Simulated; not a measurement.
# Sb2As2C: what a guessed cell relaxes into, part 3 of 3

The task: take a trial cell of Sb2As2C to zero force and stress.

DFT PBE, scalar-relativistic, plane waves, PAW. Earlier steps stand in the parts before.

## Step 4: Full relaxation

The end of the coarse run is made exact in the group found at a tolerance of 0.06 Å and reduced to its primitive cell.

Contents of input.yaml:

```yaml
crystal:
  lattice:
    - [-2.0274145058, 2.0274145058, 7.3518352297]
    - [2.0274145058, -2.0274145058, 7.3518352297]
    - [2.0274145058, 2.0274145058, -7.3518352297]
  atoms:
    - { symbol: Sb, position: [0.75, 0.25, 0.5] }
    - { symbol: Sb, position: [0.25, 0.75, 0.5] }
    - { symbol: As, position: [0.419446271, 0.419446271, 0.0] }
    - { symbol: As, position: [0.580553729, 0.580553729, 0.0] }
    - { symbol: C, position: [0.0, 0.0, 0.0] }
basis:
  ecutwfc: 420
kpoints:
  mp_grid: { grid: [14, 14, 14] }
hamiltonian:
  xc: pbe
scf:
  occupations: { method: gaussian, width: 0.1 }
output:
  forces: true
  stress: true
  eigenvalues: true
relax:
  adjacent_minimum: "off"
  f_tol: 0.01
  max_steps: 80
  cell: { stress_tol: 0.05 }
```

Command:

```
dft run input.yaml --threads 1 --pin off --max-ram 2560MiB --backend cpu --events-out ev --progress --plain --runs-dir out
```

Output:

```text
Warning: RAYON_NUM_THREADS=1 ignored (pool sized by the plan → 1); use --threads N
basis.fft_grid_basis auto: the FFT boxes are laid along the combinations [[1, 0, 1], [0, 1, 1], [0, 0, 1]] of the cell's own vectors, 4.055, 4.055 and 7.891 Å long. The dense box has 30×30×54 points. Along the cell's own vectors, as sized, it would have 54×54×54, 3.24 times as many. Of the 16 symmetry operations that the crystal satisfies within crystal.symmetry.tolerance (time reversal apart; of a slab, those that keep its plane) the dense box along the cell's own vectors carries 16, and the one as laid loses 12 of those. basis.fft_grid_basis: typed keeps the cell's own vectors: state it where this run's energies or levels are differenced outside the engine with another run's, or held beside a run that keeps those vectors.
Engine: dft, x86_64-unknown-linux-gnu
Pseudopotentials: kind: paw
Pseudopotential: Sb, paw, valence charge 15, recommended cutoff 420 eV (normal), Sb.paw
Pseudopotential: As, paw, valence charge 15, recommended cutoff 420 eV (normal), As.paw
Pseudopotential: C, paw, valence charge 4, recommended cutoff 420 eV (normal), C.paw
Functional definition: PBE
  parameter kappa = 0.804
  parameter beta = 0.06672455060314922
  exchange = pbe_x(kappa = kappa, mu = beta*pi^2/3)
  correlation = pbe_c(beta = beta)
Crystal: 5 atoms, lattice volume = 120.876 Å³
Basis set: ecut = 420 eV, 2365 PW (Γ), FFT grids on a1+a3, a2+a3, a3, exchange–correlation on 60×60×108 points (8 copies of the dense FFT grid, shifted against one another)
Bands: 39, of which v1, the nominal top of the filled ones, is band 32 counted from 1 (31 counted from 0)
Symmetry: 16 space group operations
Space group: I4/mmm (ITA 139), of the structure as read, at distance tolerance 4.9e-5 Å
k-points: 244 of 2744
Non-local potential: Sb, projectors of the file, l = 0: 2, l = 1: 2, l = 2: 2, l = 3: 2
Non-local potential: As, projectors of the file, l = 0: 2, l = 1: 2, l = 2: 3, l = 3: 1
Non-local potential: C, projectors of the file, l = 0: 2, l = 1: 2, l = 2: 1
PAW form: soft (Blöchl's): semilocal exchange-correlation on the pseudo side does not see the compensation charge
PAW one-centre angular grid: Sb, 590 points (default); XC on 64 Gauss nodes
PAW one-centre angular grid: As, 590 points (default); XC on 64 Gauss nodes
PAW one-centre angular grid: C, 110 points (default); XC on 64 Gauss nodes
Initial density: superposition of atomic densities (neutral atoms: chi_scale 0, normalization atom), corrected by the library's trained network
Initial wavefunctions: pseudopotential atomic-orbital guess
Functional: x = pbe(κ = 0.804, μ = 0.2195149727645171), c = pbe(β = 0.06672455060314922)
SCF iter   1: F=—  HF=-22924.012693 eV  |F-HF|=—  |Δ(HF+E_count)|=         —  Δρ=5.26e-3  dr2=3.40e-2  ethr=1.77e-3  ⟨swp⟩=7.5  Hψ=39422  notcnv=0
preconditioner: auto → Kerker (q_TF=auto, 2.454 Å⁻¹)  [metal: Δε(μ)=0.002 eV  Ē_g=7.494 eV  σ=0.100 eV  W_gap=0.01  n_scr=32 (ndim 8)  ℏωp=16.5 eV  f_vac=0.003  D(μ)=3.96/eV (n_scr^D=32)]
SCF iter   2: F=—  HF=-22924.010078 eV  |F-HF|=—  |Δ(HF+E_count)|=   2.62e-3  Δρ=2.60e-3  dr2=8.35e-3  ethr=5.32e-5  ⟨swp⟩=1.0  Hψ=11475  notcnv=0
SCF iter   3: F=—  HF=-22924.010079 eV  |F-HF|=—  |Δ(HF+E_count)|=   1.36e-6  Δρ=4.13e-4  dr2=2.35e-4  ethr=1.30e-5  ⟨swp⟩=2.0  Hψ=11551  notcnv=0
SCF iter   4: F=—  HF=-22924.010080 eV  |F-HF|=—  |Δ(HF+E_count)|=   9.77e-7  Δρ=2.40e-4  dr2=9.49e-5  ethr=3.68e-7  ⟨swp⟩=2.0  Hψ=16961  notcnv=0
SCF iter   5: F=—  HF=-22924.010120 eV  |F-HF|=—  |Δ(HF+E_count)|=   4.02e-5  Δρ=9.68e-5  dr2=1.17e-5  ethr=1.48e-7  ⟨swp⟩=2.0  Hψ=17019  notcnv=0
SCF iter   6: F=—  HF=-22924.010127 eV  |F-HF|=—  |Δ(HF+E_count)|=   7.06e-6  Δρ=3.18e-5  dr2=1.88e-6  ethr=1.84e-8  ⟨swp⟩=2.0  Hψ=17016  notcnv=0
SCF iter   7: F=—  HF=-22924.010128 eV  |F-HF|=—  |Δ(HF+E_count)|=   1.00e-6  Δρ=1.21e-5  dr2=3.33e-7  ethr=2.94e-9  ⟨swp⟩=2.0  Hψ=17020  notcnv=0
SCF iter   8: F=-22924.010128 eV  HF=-22924.010128 eV  |F-HF|=2.00e-9  |Δ(HF+E_count)|=   1.30e-7  Δρ=3.43e-6  dr2=1.57e-8  ethr=1.56e-10  ⟨swp⟩=8.8  Hψ=35015  notcnv=0
SCF 1 converged in 8 iterations: F = -22924.010128 eV  dr2 = 1.57e-8
relax step   1: F+E_penalty+E_count = -22924.01012843 eV  Δ(F+E_penalty+E_count) = +0.000e0 eV  max|allowed force component| = 6.467e-2 eV/Å  Δτ_max = 0.0000 Å  P = -0.049 GPa  Ω = 120.876 Å³  (8 SCF iters, dr2 threshold 1.00e-7 eV, accepted)
Crystal: 5 atoms, lattice volume = 120.916 Å³
Initial density: handed on by an earlier stage of this run
Initial wavefunctions: those handed on with the density
iter 1 solved again at ethr=4.04e-7 eV; its pass at ethr=3.10e-3 eV (dr2=2.59e-4 eV) is discarded
SCF iter   1: F=—  HF=-22924.011343 eV  |F-HF|=—  |Δ(HF+E_count)|=         —  Δρ=3.65e-4  dr2=2.93e-4  ethr=4.04e-7  ⟨swp⟩=3.0  Hψ=49219  notcnv=0
preconditioner: auto → Kerker (q_TF=auto, 2.454 Å⁻¹)  [metal: Δε(μ)=0.005 eV  Ē_g=7.504 eV  σ=0.100 eV  W_gap=0.03  n_scr=32 (ndim 8)  ℏωp=16.5 eV  f_vac=0.002  D(μ)=4.04/eV (n_scr^D=32)]
SCF iter   2: F=—  HF=-22924.011326 eV  |F-HF|=—  |Δ(HF+E_count)|=   1.70e-5  Δρ=2.19e-4  dr2=1.39e-4  ethr=4.04e-7  ⟨swp⟩=1.0  Hψ=9516  notcnv=0
SCF iter   3: F=—  HF=-22924.011312 eV  |F-HF|=—  |Δ(HF+E_count)|=   1.40e-5  Δρ=4.37e-5  dr2=4.81e-6  ethr=2.17e-7  ⟨swp⟩=1.7  Hψ=9911  notcnv=0
SCF iter   4: F=—  HF=-22924.011312 eV  |F-HF|=—  |Δ(HF+E_count)|=   4.95e-7  Δρ=1.19e-5  dr2=2.37e-7  ethr=7.52e-9  ⟨swp⟩=2.0  Hψ=17333  notcnv=0
iter 5 did not close the SCF: its close was put off for the readings that it lacked (scf_convergence_deferred on its scf_iter line)
SCF iter   5: F=-22924.011311 eV  HF=-22924.011311 eV  |F-HF|=1.42e-9  |Δ(HF+E_count)|=   2.16e-7  Δρ=7.91e-6  dr2=1.14e-7  ethr=3.71e-10  ⟨swp⟩=2.0  Hψ=17267  notcnv=0
SCF iter   6: F=-22924.011311 eV  HF=-22924.011311 eV  |F-HF|=1.14e-9  |Δ(HF+E_count)|=   2.91e-8  Δρ=2.34e-6  dr2=1.57e-8  ethr=1.78e-10  ⟨swp⟩=2.7  Hψ=29673  notcnv=0
SCF 2 converged in 6 iterations: F = -22924.011311 eV  dr2 = 1.57e-8
relax step   2: F+E_penalty+E_count = -22924.01131132 eV  Δ(F+E_penalty+E_count) = -1.183e-3 eV  max|allowed force component| = 3.090e-2 eV/Å  Δτ_max = 0.0072 Å  P = +0.002 GPa  Ω = 120.916 Å³  energy of the carried Pulay correction = -1.570e-5 eV  (6 SCF iters, dr2 threshold 2.61e-7 eV, accepted)
Crystal: 5 atoms, lattice volume = 121.286 Å³
Basis set: ecut = 420 eV, 2349 PW (Γ), FFT grids on a1+a3, a2+a3, a3, exchange–correlation on 60×60×108 points (8 copies of the dense FFT grid, shifted against one another)
iter 1 solved again at ethr=3.32e-7 eV; its pass at ethr=3.10e-3 eV (dr2=2.13e-4 eV) is discarded
SCF iter   1: F=—  HF=-22924.011504 eV  |F-HF|=—  |Δ(HF+E_count)|=         —  Δρ=3.49e-4  dr2=2.32e-4  ethr=3.32e-7  ⟨swp⟩=3.0  Hψ=49526  notcnv=0
preconditioner: auto → Kerker (q_TF=auto, 2.453 Å⁻¹)  [metal: Δε(μ)=0.001 eV  Ē_g=7.496 eV  σ=0.100 eV  W_gap=0.01  n_scr=32 (ndim 8)  ℏωp=16.5 eV  f_vac=0.002  D(μ)=4.03/eV (n_scr^D=32)]
SCF iter   2: F=—  HF=-22924.011495 eV  |F-HF|=—  |Δ(HF+E_count)|=   8.93e-6  Δρ=2.03e-4  dr2=1.00e-4  ethr=3.32e-7  ⟨swp⟩=1.0  Hψ=9516  notcnv=0
SCF iter   3: F=—  HF=-22924.011484 eV  |F-HF|=—  |Δ(HF+E_count)|=   1.12e-5  Δρ=4.22e-5  dr2=4.67e-6  ethr=1.57e-7  ⟨swp⟩=1.1  Hψ=9538  notcnv=0
SCF iter   4: F=—  HF=-22924.011487 eV  |F-HF|=—  |Δ(HF+E_count)|=   3.08e-6  Δρ=9.22e-6  dr2=1.50e-7  ethr=7.29e-9  ⟨swp⟩=2.0  Hψ=12049  notcnv=0
SCF iter   5: F=—  HF=-22924.011487 eV  |F-HF|=—  |Δ(HF+E_count)|=   2.63e-8  Δρ=6.05e-6  dr2=7.89e-8  ethr=2.35e-10  ⟨swp⟩=2.0  Hψ=17256  notcnv=0
SCF iter   6: F=-22924.011487 eV  HF=-22924.011487 eV  |F-HF|=3.78e-10  |Δ(HF+E_count)|=   1.11e-8  Δρ=3.09e-6  dr2=2.36e-8  ethr=9.33e-11  ⟨swp⟩=4.0  Hψ=29169  notcnv=0
SCF 3 converged in 6 iterations: F = -22924.011487 eV  dr2 = 2.36e-8
relax step   3: F+E_penalty+E_count = -22924.01148694 eV  Δ(F+E_penalty+E_count) = -1.756e-4 eV  max|allowed force component| = 6.538e-3 eV/Å  Δτ_max = 0.0081 Å  P = -0.086 GPa  Ω = 121.286 Å³  energy of the carried Pulay correction = -1.626e-4 eV  (6 SCF iters, dr2 threshold 5.97e-8 eV, accepted)
Crystal: 5 atoms, lattice volume = 120.844 Å³
iter 1 solved again at ethr=2.68e-7 eV; its pass at ethr=3.10e-3 eV (dr2=1.71e-4 eV) is discarded
SCF iter   1: F=—  HF=-22924.011629 eV  |F-HF|=—  |Δ(HF+E_count)|=         —  Δρ=2.24e-4  dr2=1.35e-4  ethr=2.68e-7  ⟨swp⟩=2.9  Hψ=46232  notcnv=0
preconditioner: auto → Kerker (q_TF=auto, 2.454 Å⁻¹)  [metal: Δε(μ)=0.004 eV  Ē_g=7.513 eV  σ=0.100 eV  W_gap=0.02  n_scr=32 (ndim 8)  ℏωp=16.5 eV  f_vac=0.002  D(μ)=4.01/eV (n_scr^D=32)]
SCF iter   2: F=—  HF=-22924.011624 eV  |F-HF|=—  |Δ(HF+E_count)|=   5.22e-6  Δρ=1.30e-4  dr2=4.99e-5  ethr=2.11e-7  ⟨swp⟩=1.0  Hψ=9516  notcnv=0
SCF iter   3: F=—  HF=-22924.011619 eV  |F-HF|=—  |Δ(HF+E_count)|=   5.54e-6  Δρ=2.08e-5  dr2=2.65e-6  ethr=7.79e-8  ⟨swp⟩=1.5  Hψ=9642  notcnv=0
SCF iter   4: F=—  HF=-22924.011615 eV  |F-HF|=—  |Δ(HF+E_count)|=   3.38e-6  Δρ=7.14e-6  dr2=1.72e-7  ethr=4.14e-9  ⟨swp⟩=2.0  Hψ=17247  notcnv=0
SCF iter   5: F=—  HF=-22924.011615 eV  |F-HF|=—  |Δ(HF+E_count)|=   1.53e-7  Δρ=4.11e-6  dr2=2.71e-8  ethr=2.68e-10  ⟨swp⟩=2.0  Hψ=17309  notcnv=0
SCF iter   6: F=-22924.011615 eV  HF=-22924.011615 eV  |F-HF|=3.64e-12  |Δ(HF+E_count)|=   4.39e-9  Δρ=1.29e-6  dr2=3.05e-9  ethr=3.65e-11  ⟨swp⟩=4.4  Hψ=29746  notcnv=0
SCF 4 converged in 6 iterations: F = -22924.011615 eV  dr2 = 3.05e-9
relax step   4: F+E_penalty+E_count = -22924.01161521 eV  Δ(F+E_penalty+E_count) = -1.283e-4 eV  max|allowed force component| = 2.161e-3 eV/Å  Δτ_max = 0.0002 Å  P = +0.112 GPa  Ω = 120.844 Å³  energy of the carried Pulay correction = +1.275e-5 eV  (6 SCF iters, dr2 threshold 2.33e-8 eV, rejected (line search))
Crystal: 5 atoms, lattice volume = 121.081 Å³
iter 1 solved again at ethr=1.05e-7 eV; its pass at ethr=3.10e-3 eV (dr2=6.69e-5 eV) is discarded
SCF iter   1: F=—  HF=-22924.011636 eV  |F-HF|=—  |Δ(HF+E_count)|=         —  Δρ=1.48e-4  dr2=5.53e-5  ethr=1.05e-7  ⟨swp⟩=3.0  Hψ=47010  notcnv=0
preconditioner: auto → Kerker (q_TF=auto, 2.453 Å⁻¹)  [metal: Δε(μ)=0.005 eV  Ē_g=7.503 eV  σ=0.100 eV  W_gap=0.03  n_scr=32 (ndim 8)  ℏωp=16.5 eV  f_vac=0.002  D(μ)=4.04/eV (n_scr^D=32)]
SCF iter   2: F=—  HF=-22924.011638 eV  |F-HF|=—  |Δ(HF+E_count)|=   2.30e-6  Δρ=8.67e-5  dr2=2.26e-5  ethr=8.64e-8  ⟨swp⟩=1.0  Hψ=9516  notcnv=0
SCF iter   3: F=—  HF=-22924.011630 eV  |F-HF|=—  |Δ(HF+E_count)|=   8.45e-6  Δρ=1.43e-5  dr2=1.18e-6  ethr=3.53e-8  ⟨swp⟩=1.7  Hψ=9810  notcnv=0
SCF iter   4: F=—  HF=-22924.011630 eV  |F-HF|=—  |Δ(HF+E_count)|=   4.32e-7  Δρ=4.58e-6  dr2=4.50e-8  ethr=1.85e-9  ⟨swp⟩=2.0  Hψ=17294  notcnv=0
SCF iter   5: F=—  HF=-22924.011630 eV  |F-HF|=—  |Δ(HF+E_count)|=   6.34e-8  Δρ=2.89e-6  dr2=1.27e-8  ethr=7.03e-11  ⟨swp⟩=2.0  Hψ=17306  notcnv=0
SCF iter   6: F=—  HF=-22924.011630 eV  |F-HF|=—  |Δ(HF+E_count)|=   2.41e-9  Δρ=8.35e-7  dr2=1.57e-9  ethr=1.98e-11  ⟨swp⟩=2.0  Hψ=11986  notcnv=0
SCF iter   7: F=—  HF=-22924.011630 eV  |F-HF|=—  |Δ(HF+E_count)|=  3.24e-10  Δρ=2.23e-7  dr2=1.12e-10  ethr=2.45e-12  ⟨swp⟩=2.0  Hψ=12426  notcnv=0
SCF iter   8: F=-22924.011630 eV  HF=-22924.011630 eV  |F-HF|=3.64e-12  |Δ(HF+E_count)|=  1.82e-11  Δρ=6.23e-8  dr2=7.06e-12  ethr=1.00e-12  ⟨swp⟩=4.3  Hψ=30024  notcnv=0
SCF 5 converged in 8 iterations: F = -22924.011630 eV  dr2 = 7.06e-12
relax step   5: F+E_penalty+E_count = -22924.01163020 eV  Δ(F+E_penalty+E_count) = -1.433e-4 eV  max|allowed force component| = 3.050e-3 eV/Å  Δτ_max = 0.0011 Å  P = -0.006 GPa  Ω = 121.081 Å³  energy of the carried Pulay correction = -8.157e-5 eV  (8 SCF iters, accepted)
Initial wavefunctions: pseudopotential atomic-orbital guess (no wavefunctions were taken with the density)
iter 1 solved again at ethr=5.35e-7 eV; its pass at ethr=3.10e-3 eV (dr2=3.42e-4 eV) is discarded
SCF iter   1: F=—  HF=-22924.011761 eV  |F-HF|=—  |Δ(HF+E_count)|=         —  Δρ=1.44e-5  dr2=3.94e-8  ethr=5.35e-7  ⟨swp⟩=2.8  Hψ=60016  notcnv=0
eigensolver tolerance schedule: the retry pair's looser diagonalisation over-reported the residual by 8694.22 of it (diagonalisation noise at an unbounded share of the residual, at the tolerance the schedule requests for it); recorded, not acted on — ethr = c·dr2/N_el stays at c = 1.0e-1
preconditioner: auto → Kerker (q_TF=auto, 2.453 Å⁻¹)  [metal: Δε(μ)=0.004 eV  Ē_g=7.503 eV  σ=0.100 eV  W_gap=0.02  n_scr=32 (ndim 8)  ℏωp=16.5 eV  f_vac=0.002  D(μ)=4.03/eV (n_scr^D=32)]
SCF iter   2: F=—  HF=-22924.011764 eV  |F-HF|=—  |Δ(HF+E_count)|=   2.75e-6  Δρ=7.56e-6  dr2=9.65e-9  ethr=6.15e-11  ⟨swp⟩=3.8  Hψ=21505  notcnv=0
SCF iter   3: F=—  HF=-22924.011764 eV  |F-HF|=—  |Δ(HF+E_count)|=   2.22e-7  Δρ=1.57e-6  dr2=7.50e-10  ethr=1.51e-11  ⟨swp⟩=2.0  Hψ=12486  notcnv=0
SCF iter   4: F=—  HF=-22924.011764 eV  |F-HF|=—  |Δ(HF+E_count)|=   7.36e-9  Δρ=2.78e-7  dr2=1.03e-10  ethr=1.17e-12  ⟨swp⟩=2.0  Hψ=12457  notcnv=0
iter 5 did not close the SCF: its close was put off for the readings that it lacked (scf_convergence_deferred on its scf_iter line)
SCF iter   5: F=-22924.011764 eV  HF=-22924.011764 eV  |F-HF|=3.64e-12  |Δ(HF+E_count)|=  5.09e-11  Δρ=6.99e-8  dr2=8.69e-12  ethr=1.00e-12  ⟨swp⟩=1.0  Hψ=9516  notcnv=0
iter 6 did not close the SCF: its close was put off for the readings that it lacked (scf_convergence_deferred on its scf_iter line)
SCF iter   6: F=-22924.011764 eV  HF=-22924.011764 eV  |F-HF|=3.64e-12  |Δ(HF+E_count)|=  1.46e-11  Δρ=2.94e-8  dr2=1.57e-12  ethr=1.00e-12  ⟨swp⟩=1.0  Hψ=9516  notcnv=0
iter 7 did not close the SCF: its close was put off for the readings that it lacked (scf_convergence_deferred on its scf_iter line)
SCF iter   7: F=-22924.011764 eV  HF=-22924.011764 eV  |F-HF|=3.64e-12  |Δ(HF+E_count)|=  1.46e-11  Δρ=1.54e-8  dr2=5.04e-13  ethr=1.00e-12  ⟨swp⟩=1.0  Hψ=9516  notcnv=0
iter 8 did not close the SCF: its close was put off for the readings that it lacked (scf_convergence_deferred on its scf_iter line)
SCF iter   8: F=-22924.011764 eV  HF=-22924.011764 eV  |F-HF|=0.00e0  |Δ(HF+E_count)|=  3.64e-12  Δρ=6.79e-9  dr2=7.32e-14  ethr=1.00e-12  ⟨swp⟩=1.0  Hψ=9516  notcnv=0
SCF iter   9: F=-22924.011764 eV  HF=-22924.011764 eV  |F-HF|=3.64e-12  |Δ(HF+E_count)|=  3.64e-12  Δρ=2.64e-9  dr2=1.07e-14  ethr=1.00e-12  ⟨swp⟩=2.0  Hψ=27557  notcnv=0
SCF 6 converged in 9 iterations: F = -22924.011764 eV  dr2 = 1.07e-14
relax step   6: F+E_penalty+E_count = -22924.01176402 eV  Δ(F+E_penalty+E_count) = -1.338e-4 eV  max|allowed force component| = 3.064e-3 eV/Å  Δτ_max = 0.0000 Å  P = -0.005 GPa  Ω = 121.081 Å³  stress off target by 5.91e-3 GPa  SCF on the basis re-selected at this cell (its energy is not comparable with the rows above)  (9 SCF iters)
basis re-selected at this cell: Δ(F+E_penalty+E_count) = -1.338e-4 eV, ΔP = +0.001 GPa vs the last step (what re-selecting the basis moved, of the pressure what is left beyond the Pulay correction that the steps carried, after the strain that the cell walked since its last selection, with what the two solves' SCF thresholds leave and, on support functions, any second-order correction that the steps lacked; it is no measure of the basis error at this ecutwfc). This SCF's stress stands 5.91e-3 GPa from its target on what of the cell is left free (relax.cell.stress_tol is 5.00e-2 GPa) and its largest allowed force component is 3.06e-3 eV/Å (relax.f_tol is 1.00e-2 eV/Å): within both
SCF converged after 9 iterations
Free energy (F): -22924.011764 eV
Harris-Foulkes:  -22924.011764 eV  (|F-HF|=3.64e-12)
Internal energy: -22923.991601 eV  (E = F + TS)
E sigma→0 (E₀):  -22924.001682 eV
Entropy (-TS):   -0.020163 eV (-4.033 meV/atom)
Fermi energy:    8.643547 eV
--- Per-component energies (eV) ---
  E_band       = -886.437645
  E_kinetic    = 688.178039
  E_local      = -7273.868080  (includes V_loc(G=0)·N_el)
  E_nonlocal   = -588.507044
  E_hartree    = 3607.452969
  E_xc         = -477.130333
  E_vxc        = -401.933236  (∫ρ·V_xc dr)
  E_paw        = -12916.016489  (= ΣΔE_a)
  E_vpaw       = -525.213281  (= ΣTr[D̂ρ^β])
  E_aug_tail   = 0.000014  (compensation charges beyond the density's cutoff)
  E_ewald      = -5964.100677
  E_smearing   = -0.020163  (= −TS)
  E_closure    = 0.000000  (closes the sum)
  Σ components = -22924.011764   (vs F -22924.011764, Δ=0.00e0)
--- Forces (eV/Å), atoms counted from 1 ---
  atom   1  Sb    -0.00000000     0.00000000     0.00000000
  atom   2  Sb     0.00000000    -0.00000000     0.00000000
  atom   3  As     0.00000000     0.00000000     0.00306357
  atom   4  As     0.00000000     0.00000000    -0.00306357
  atom   5  C      0.00000000     0.00000000     0.00000000
  max |Σ_I F_I| component: 4.34e-19 eV/Å
--- Stress (GPa, compression-positive) ---
       -0.004439       0.000000      -0.000000
        0.000000      -0.004439      -0.000000
        0.000000       0.000000      -0.005906
  P = ⅓ Tr σ = -0.0049 GPa (-0.049 kbar)
--- Band table (eV; the first three rows and the last of 244) ---
  k-point 0: bands = ["-27.4640", "-27.3990", "-27.3990", "-27.3837", "-27.3807", "-27.3777", "-27.3748", "-27.3437", "-27.3437", "-27.3016", "-21.0022", "-20.8407", "-20.8079", "-20.7473", "-20.7473", "-20.6433", "-20.6433", "-20.6072", "-20.6049", "-20.4666", "-4.8420", "-3.0990", "-1.1575", "0.8541", "3.6924", "5.0923", "5.0923", "6.2238", "6.2653", "6.5708", "6.5708", "8.4716", "10.2738", "10.2738", "10.3117", "10.4224", "10.4224", "11.1632", "14.1612"]
  k-point 1: bands = ["-27.4640", "-27.3990", "-27.3990", "-27.3836", "-27.3807", "-27.3776", "-27.3748", "-27.3437", "-27.3437", "-27.3016", "-20.9901", "-20.8342", "-20.8023", "-20.7480", "-20.7417", "-20.6493", "-20.6428", "-20.6122", "-20.6099", "-20.4804", "-4.7628", "-3.0405", "-1.1174", "0.7630", "2.9016", "4.8573", "6.0951", "6.2311", "6.2657", "6.3967", "6.7858", "8.4709", "9.9585", "10.0498", "10.1652", "10.2956", "10.8145", "11.5197", "12.9950"]
  k-point 2: bands = ["-27.4640", "-27.3991", "-27.3991", "-27.3834", "-27.3808", "-27.3774", "-27.3748", "-27.3437", "-27.3437", "-27.3015", "-20.9595", "-20.8158", "-20.7830", "-20.7501", "-20.7261", "-20.6659", "-20.6415", "-20.6319", "-20.6242", "-20.5132", "-4.5315", "-2.8672", "-1.0057", "0.5448", "1.8674", "4.3540", "5.9748", "6.1761", "6.3224", "7.2475", "7.7416", "8.3656", "9.2254", "9.5569", "9.9083", "10.6196", "11.0318", "11.2123", "12.2006"]
  k-point 243: bands = ["-27.4640", "-27.3990", "-27.3990", "-27.3837", "-27.3807", "-27.3777", "-27.3748", "-27.3437", "-27.3437", "-27.3016", "-21.0022", "-20.8407", "-20.8079", "-20.7473", "-20.7473", "-20.6433", "-20.6433", "-20.6072", "-20.6049", "-20.4666", "-4.4978", "-3.9361", "0.1199", "0.7611", "3.3153", "3.6895", "4.9603", "4.9603", "7.0104", "7.0104", "8.6354", "9.0793", "9.3698", "9.3698", "10.4475", "10.7324", "10.7324", "12.3685", "12.8033"]
--- Relaxed structure (5 steps of the walk, 4 accepted, 1 SCFs on fresh bases) ---
  F+E_penalty+E_count = -22924.01176402 eV   max|allowed force component| = 3.064e-3 eV/Å   (the final SCF, on the basis selected at the relaxed cell)
  cell:  # Å, volume = 121.0814 Å³
    - [-2.020223820829272, 2.020223820829272, 7.416832692189868]
    - [2.020223820829272, -2.020223820829272, 7.416832692189868]
    - [2.020223820829272, 2.020223820829272, -7.416832692189868]
  atoms:
    - { symbol: Sb, position: [0.7500000000000001, 0.24999999999999994, 0.5000000000000001] }
    - { symbol: Sb, position: [0.24999999999999994, 0.7500000000000001, 0.5000000000000001] }
    - { symbol: As, position: [0.4204134978194496, 0.4204134978194496, 1.681889384787554e-35] }
    - { symbol: As, position: [0.5795865021805506, 0.5795865021805506, 1.028782850649565e-35] }
    - { symbol: C, position: [-2.3595788286560858e-20, -2.359578828656084e-20, 1.0167367786433853e-35] }
```

Wall time 5.7 min (1 thread of Intel Xeon at 2.70GHz, shared host); peak memory 1 GiB.

Relaxation path:

```csv
step,E - E(step 1) (eV/cell),largest force component (eV/Å),pressure (GPa),volume (Å³)
1,0.0000,0.0647,-0.05,120.88
2,-0.0012,0.0309,0.00,120.92
3,-0.0014,0.0065,-0.09,121.29
4,-0.0015,0.0022,0.11,120.84
5,-0.0015,0.0031,-0.01,121.08
6,-0.0016,0.0031,0.00,121.08
```

Step 1 is the start. Step 6 repeats the geometry before it on a plane-wave basis chosen anew for that cell, so its energy need not be comparable with the rows above. Step 4 was tried and not accepted.

Lengths and angles in the start's conventional setting:

|  | before | after | change |
| --- | --- | --- | --- |
| a (Å) | 4.055 | 4.040 | -0.4 % |
| b (Å) | 4.055 | 4.040 | -0.4 % |
| c (Å) | 14.704 | 14.834 | +0.9 % |
| volume (Å³/atom) | 24.18 | 24.22 | +0.2 % |
| shortest distance (Å) | 2.369 | 2.361 | -0.3 % |
| space group (0.01 Å) | I4/mmm | I4/mmm | same |

The run keeps the 16 symmetry operations of the start, so it could not have lowered the symmetry.

## Step 5: What came out

The summary covers parts 1 to 3. Changes of volume or cell count from the first structure of part 1.

| quantity | value |
| --- | --- |
| symmetry at the end (tolerance 0.05 Å) | space group I4/mmm (No. 139) |
| conventional cell | a = 4.040 Å, b = 4.040 Å, c = 14.834 Å, α = 90.00°, β = 90.00°, γ = 90.00° |
| volume | 24.22 Å³/atom |
| energy over the elements | +1.64 eV/atom |
| gap on the mesh | none (metal) |

What this shows: The space group I4/mmm (No. 139) is kept, and the volume per atom grows by 11.2 % from the first guess. The formation energy is positive, so the separate elements lie lower. No finished test with a distortion of lower symmetry is shown, so the end may be a saddle point. The runs treat Sb without spin-orbit coupling.
